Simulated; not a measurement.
Program: an electronic-structure code.

The input (input.yaml):

```yaml
accuracy: low
crystal:
  lattice:
    - [-8.128318, 0.0, 0.0]
    - [0.0, -8.201108, 0.0]
    - [0.0, 0.0, 8.046462]
  atoms:
    - { symbol: Li, position: [0.50959883, 0.52322107, 0.00678731] }
    - { symbol: Li, position: [0.34266428, 0.46292537, 0.46457952] }
    - { symbol: Li, position: [0.01775758, 0.64630263, 0.26936368] }
    - { symbol: Li, position: [0.05472094, 0.26353193, 0.71347217] }
    - { symbol: H, position: [0.09595459, 0.67785327, 0.93002846] }
    - { symbol: H, position: [0.10889444, 0.22807712, 0.16492128] }
    - { symbol: H, position: [-0.05805935, 0.16235462, 0.41137086] }
    - { symbol: H, position: [0.05119067, 0.67491679, 0.5811307] }
    - { symbol: H, position: [0.87020738, 0.71311154, 0.48763821] }
    - { symbol: H, position: [0.91552518, 0.23877519, 0.15652165] }
    - { symbol: H, position: [0.9151839, 0.66597465, 0.95422597] }
    - { symbol: H, position: [1.10625209, 0.08583381, 0.43178151] }
    - { symbol: Br, position: [0.24893732, 0.485037, 0.15552968] }
    - { symbol: Br, position: [0.2038451, 0.54417881, 0.6801076] }
    - { symbol: Br, position: [0.71821264, 0.41463709, 0.27040321] }
    - { symbol: Br, position: [0.75150528, 0.59048577, 0.81237208] }
    - { symbol: O, position: [0.00332275, 0.74464534, -0.01903836] }
    - { symbol: O, position: [-0.00615197, 0.74233257, 0.48337571] }
    - { symbol: O, position: [0.0395101, 0.1716648, 0.47674649] }
    - { symbol: O, position: [0.01175806, 0.19455145, 1.09174273] }
    - { symbol: Li, position: [-0.02336475, -0.02489098, 0.16996862] }
    - { symbol: Li, position: [0.02542438, -0.11391279, 0.71184722] }
    - { symbol: Li, position: [0.55483574, 0.18787495, 0.17954524] }
    - { symbol: Li, position: [0.43276748, 0.77361339, 0.76790686] }
    - { symbol: H, position: [0.64060456, 0.23111033, 0.87405089] }
    - { symbol: H, position: [0.62816181, 0.76359506, -0.02560052] }
    - { symbol: H, position: [0.60083592, 0.72522297, 0.45977541] }
    - { symbol: H, position: [0.58149523, 0.25664767, 0.4961755] }
    - { symbol: H, position: [0.44824739, 0.13843743, 0.51490171] }
    - { symbol: H, position: [0.46492984, 0.87404854, 0.05454124] }
    - { symbol: H, position: [0.48039504, 0.17616985, 0.89598602] }
    - { symbol: H, position: [0.36522643, 0.76400724, 0.41789837] }
    - { symbol: Br, position: [0.71698928, 0.94760051, 0.2949674] }
    - { symbol: Br, position: [0.79524237, 0.05781351, 0.71370455] }
    - { symbol: Br, position: [0.28489772, 0.9722769, 0.2643881] }
    - { symbol: Br, position: [0.28143153, 0.03912436, 0.7928719] }
    - { symbol: O, position: [0.55488377, 0.27445432, -0.05792529] }
    - { symbol: O, position: [0.45838451, 0.2619126, 0.49133303] }
    - { symbol: O, position: [0.44905007, 0.74045484, 0.50479932] }
    - { symbol: O, position: [0.50752326, 0.77584764, 0.99645558] }
basis:
  ecutwfc: 420.0
kpoints:
  mp_grid: { grid: [1, 1, 1] }
hamiltonian:
  xc: pbe
scf:
  occupations: { method: fermi_dirac, width: 0.05 }
  lower_state_search: "off"
  max_iter: 76
md:
  timestep: 0.5
  n_steps: 25
  ensemble: nvt
  temperature: 1560.0
  initial_velocities: maxwell_boltzmann
  seed: 909638
  nose_hoover: { tau: 50.0, chain_length: 1 }
```

Command:

```bash
$ dft run input.yaml --threads 1 --pin off --max-ram 3072MiB --backend cpu --events-out ev --progress --plain --runs-dir out
```

Task: What happens when this is run?

Result: The program refused the input.

```
Error: YAML parse error: error: line 61 column 13: unknown variant `nvt`, expected one of nve, nve_milne, nvt_langevin, nvt_nose_hoover, npt_langevin
  --> <input>:61:13
   |
59 |   timestep: 0.5
60 |   n_steps: 25
61 |   ensemble: nvt
   |             ^ unknown variant `nvt`, expected one of nve, nve_milne, nvt_langevin, nvt_nose_hoover, npt_langevin
62 |   temperature: 1560.0
63 |   initial_velocities: maxwell_boltzmann
```

The PBE dynamics run behind this (40 atoms in its input) lasted 0.02 s of wall time on one thread of AMD EPYC 9R45 (Zen 5). The host was shared, so the time is rough. The program was a development build.
